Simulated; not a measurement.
# Al₃GaN₄: a line through a two-coordinate scan

Method: DFT PBE, scalar-relativistic, plane waves, PAW.

## Step 1: The starting structure

The structure is cubic, space group P-43m (No. 215). The conventional cell has a = 4.439 Å, b = 4.439 Å, c = 4.439 Å, α = 90.00°, β = 90.00°, γ = 90.00°. Al (site symmetry -42m) has 4 N at 1.91 Å as nearest neighbours. Ga (site symmetry -43m) has 4 N at 1.97 Å as nearest neighbours. Around N (site symmetry 3m) lie 3 Al at 1.91 Å and 1 Ga at 1.97 Å.

As a file:

```
Al Ga N
1.0
     4.43859    0.00000    0.00000
     0.00000    4.43859    0.00000
     0.00000    0.00000    4.43859
Al Ga N
3 1 4
Direct
  0.50000 0.50000 0.00000
  0.50000 0.00000 0.50000
  0.00000 0.50000 0.50000
  0.00000 0.00000 0.00000
  0.74405 0.74405 0.25595
  0.74405 0.25595 0.74405
  0.25595 0.74405 0.74405
  0.25595 0.25595 0.25595
```

It goes back to a database entry, which need not be the stable form.

It is the result of an earlier relaxation at this level (volume 10.93 Å³/atom; gap on the mesh: 3.31 eV).

## Step 2: The scan

The energy is mapped over two homogeneous strains (x along [1 0 0], y along [0 1 0], z along [0 0 1] of the conventional cell).

- equal engineering shear yz, xz and xy: 7 values from −11.0 to 11.0 %
- equal normal strain along x, y and z: 7 values from −3 to 3 %

Nothing else is relaxed (fractional coordinates fixed). Energies count from the relaxed crystal. Points are written as (first, second).

## Step 3: Point (−11.0 %, 3 %)

input.yaml reads:

```yaml
crystal:
  lattice:
    - [4.5717432644, -0.2441222131, -0.2441222131]
    - [-0.2441222131, 4.5717432644, -0.2441222131]
    - [-0.2441222131, -0.2441222131, 4.5717432644]
  atoms:
    - { symbol: Al, position: [0.5, 0.5, 0.0] }
    - { symbol: Al, position: [0.5, 0.0, 0.5] }
    - { symbol: Al, position: [0.0, 0.5, 0.5] }
    - { symbol: Ga, position: [0.0, 0.0, 0.0] }
    - { symbol: "N", position: [0.7440500565, 0.7440500565, 0.2559499435] }
    - { symbol: "N", position: [0.7440500565, 0.2559499435, 0.7440500565] }
    - { symbol: "N", position: [0.2559499435, 0.7440500565, 0.7440500565] }
    - { symbol: "N", position: [0.2559499435, 0.2559499435, 0.2559499435] }
basis:
  ecutwfc: 520.0
kpoints:
  mp_grid: { grid: [6, 6, 6] }
hamiltonian:
  xc: pbe
scf:
  occupations: { method: gaussian, width: 0.05 }
output:
  forces: true
  stress: true
  eigenvalues: true
```

Command:

```console
dft run input.yaml --threads 2 --pin off --max-ram 4096MiB --backend cpu --events-out ev --progress --plain --runs-dir out
```

**Question.** How long does this run take on 2 threads of Intel Xeon at 2.50GHz (Skylake/Cascade Lake), shared host, and how much memory does it need?

About 11 s, with a peak of 0.42 GiB.
